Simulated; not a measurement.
MnRu: single point with PBE

Crystal: MnRu.

```xyz
2
Lattice="2.6252 0.0000 0.0000 -1.3126 2.2735 0.0000 0.0000 0.0000 4.0655" Properties=species:S:1:pos:R:3 pbc="T T T"
Ru   -0.0144    1.5620    0.0279
Mn    1.3308    0.7601    2.0619
```

The cell comes from a database or a generator and needn't be the stable form of this composition.

The cell isn't the ideal one: atoms moved at random, drawn with an rms of 0.05 Å.

- Program: an electronic-structure code
- Task: single point
- Functional: PBE
- Potentials or basis: all-electron LAPW, scalar-relativistic
- Cutoff: 307 eV (chosen from the basis error)
- Basis error allowed: 0.001 eV/atom
- k mesh: 12 × 12 × 7
- Occupations: fermi-dirac, width 0.05 eV
- Spin: collinear spin, ferromagnetic start
- Starting moments: [1.0, 4.0] μB

```yaml
Pressure: 6.4 GPa
Largest_force: 0.287 eV/Å
Band_gap_on_the_k_mesh: none (metal or under the smearing width)
Net_moment: 0.00 μB per cell
Absolute_moment: 0.00 μB per cell
```

Forces on the atoms (eV/Å):
```
Ru   0.180 -0.224  0.012
Mn  -0.180  0.224 -0.012
```

Stress tensor (GPa, compression positive):
```
 5.30  0.49  0.01
 0.49  6.42 -0.01
 0.01 -0.01  7.41
```

Levels at points of the mesh, in eV from the Fermi level:
Spin up:
```tsv
k point	band 21	band 22	band 23	band 24	band 25	band 26
(0.00, 0.00, 0.00)	-1.19	-0.91	-0.70	-0.66	-0.60	1.31
(0.00, -0.50, 0.00)	-1.80	-1.23	-0.60	1.34	2.02	2.25
(-0.50, 0.00, 0.00)	-1.73	-1.11	-0.59	1.35	2.03	2.23
(-0.50, -0.50, 0.00)	-1.61	-0.91	-0.54	1.37	2.09	2.22
```
Spin down:
```csv
k point,band 20,band 21,band 22,band 23,band 24,band 25,band 26,band 27
"(0.00, 0.00, 0.00)",-2.33,-1.19,-0.91,-0.70,-0.66,-0.60,1.31,1.44
"(0.00, -0.50, 0.00)",-2.18,-1.80,-1.23,-0.60,1.34,2.02,2.25,3.74
"(-0.50, 0.00, 0.00)",-2.21,-1.73,-1.11,-0.59,1.35,2.03,2.23,3.64
"(-0.50, -0.50, 0.00)",-2.27,-1.61,-0.91,-0.54,1.37,2.09,2.22,3.49
```

Wall time 6.9 min on 2 threads of Arm Neoverse V1 (shared host), peak memory 2.1 GiB.

Caveat: the starting moments collapsed, and a magnetic state may lie lower; the starting moments weren't kept.
